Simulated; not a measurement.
# GeSO (singlet): trial inputs and their diagnosis at a displaced geometry (v1)

2 inputs are run for GeSO (singlet) as typed; the log has to tell whether the result can be used and what must change.

Computed with an electronic-structure code, Gaussian basis. Level: the settings change from run to run.

### 1 What is computed

The geometry is a PBE0/def2-TZVP stationary point (not a proven minimum) with its atoms shifted at random (size 0.040 Å). No spin-orbit coupling is included. The filled d shell of Ge counts as core when cores are frozen.

3 atoms, charge 0, spin multiplicity 1.

Atoms are counted from 1 here; the program's logs count them from 0.

Bond lengths: Ge1–S2 2.180 Å, Ge1–O3 1.816 Å, S2–O3 1.696 Å. Angles: S2–Ge1–O3 49.2°, Ge1–S2–O3 54.1°, Ge1–O3–S2 76.7°.

Geometry (Å):

```
Ge   -0.0060    0.1127    0.7501
S    -0.0069    0.3157   -1.4203
O     0.0411   -1.1445   -0.5592
```

### 2 Input 1

Input file in.yaml:

```yaml
crystal:
  periodic: [false, false, false]
  atoms:
    - {symbol: Ge, position_ang: [-0.006026, 0.112738, 0.750092]}
    - {symbol: S, position_ang: [-0.006859, 0.315664, -1.420260]}
    - {symbol: O, position_ang: [0.041105, -1.144483, -0.559152]}
basis:
  gaussian: {orbitals: def2-SVP}
magnetization: {spin_polarized: false, initial_magnetization: 1}
hamiltonian: {xc: hf}
accuracy: high
output: {forces: true, orbitals: {seedname: orbitals}}
```

Run with:

```bash
$ dft run in.yaml --threads 1 --pin off --events-out ev --progress --plain --max-ram 2393MiB
```

What it wrote:

```text
Error: a molecule whose nuclei and cores have a total charge of 56 cannot have a net charge of 0 together with 1 unpaired electrons
```

Run time: 0.03 s. Hardware: 1 thread of Intel Xeon 6975P-C, shared host.

Diagnosis: The run was refused. The number of unpaired electrons doesn't fit the electron count. To mend it, make charge and initial_magnetization agree.

### 3 Input 2

Input file in.yaml:

```yaml
crystal:
  periodic: [false, false, false]
  atoms:
    - {symbol: Ge, position_ang: [-0.006026, 0.112738, 0.750092]}
    - {symbol: S, position_ang: [-0.006859, 0.315664, -1.420260]}
    - {symbol: O, position_ang: [0.041105, -1.144483, -0.559152]}
basis:
  gaussian: {orbitals: "6-31G*"}
correlation: {active_space: {window: {electrons: 2, orbitals: 2}, states: [{multiplicity: 1, irrep: Sigma, weights: [1]}]}}
accuracy: high
```

The command is unchanged.

What it wrote:

```text
Functional definition: HF
  name "HF"
  cite "Fock, Z. Phys. 61, 126 (1930) doi:10.1007/BF01340294"
  parent pbe
  exchange = exact_x
  correlation = 0
the irreps are read with x along [-0.003, -0.000, 1.000], y along [0.035, -0.999, 0.000] and z along [0.999, 0.035, 0.003] of the geometry given
1266 factors; integrals over basis functions are off by at most 4.2e-9 eV
mean field evaluation 1: about -69315.9003 eV, gradient 3.2e1 eV
mean field evaluation 2: about -69316.1799 eV, gradient 3.3e1 eV
mean field evaluation 4: about -69318.6834 eV, gradient 3.0e0 eV
mean field evaluation 8: about -69318.7392 eV, gradient 4.1e-1 eV
mean field evaluation 16: about -69318.7412 eV, gradient 7.5e-7 eV
mean field -69318.74116869 eV, -2547.4167520192 hartree, gradient 2.5e-8 eV, S^2 0.000000; 0 other end points of the search recorded, 0 dependent functions left out
reference -69318.74116869 eV, -2547.4167520192 hartree; 28, 28 occupied and 41, 41 virtual orbitals, 1266 factors
Error: the irrep Sigma is not accepted for these orbitals, which take A', A'', or 1 to 2
```

Wall time 1.3 s (1 thread of Intel Xeon 6975P-C, shared host).

**Diagnosis.** The run stopped with an error. The symmetry label isn't in the molecule's group. Cure: name an irrep that the log lists.

### 4 How the runs ended

```tsv
input	level	ended	cause	time
1	HF/def2-SVP	refused	the number of unpaired electrons doesn't fit the electron count	0.03 s
2	CASSCF(2,2)/6-31G*	stopped by an error	the symmetry label isn't in the molecule's group	1.3 s
```

1 refused, 1 stopped by an error.
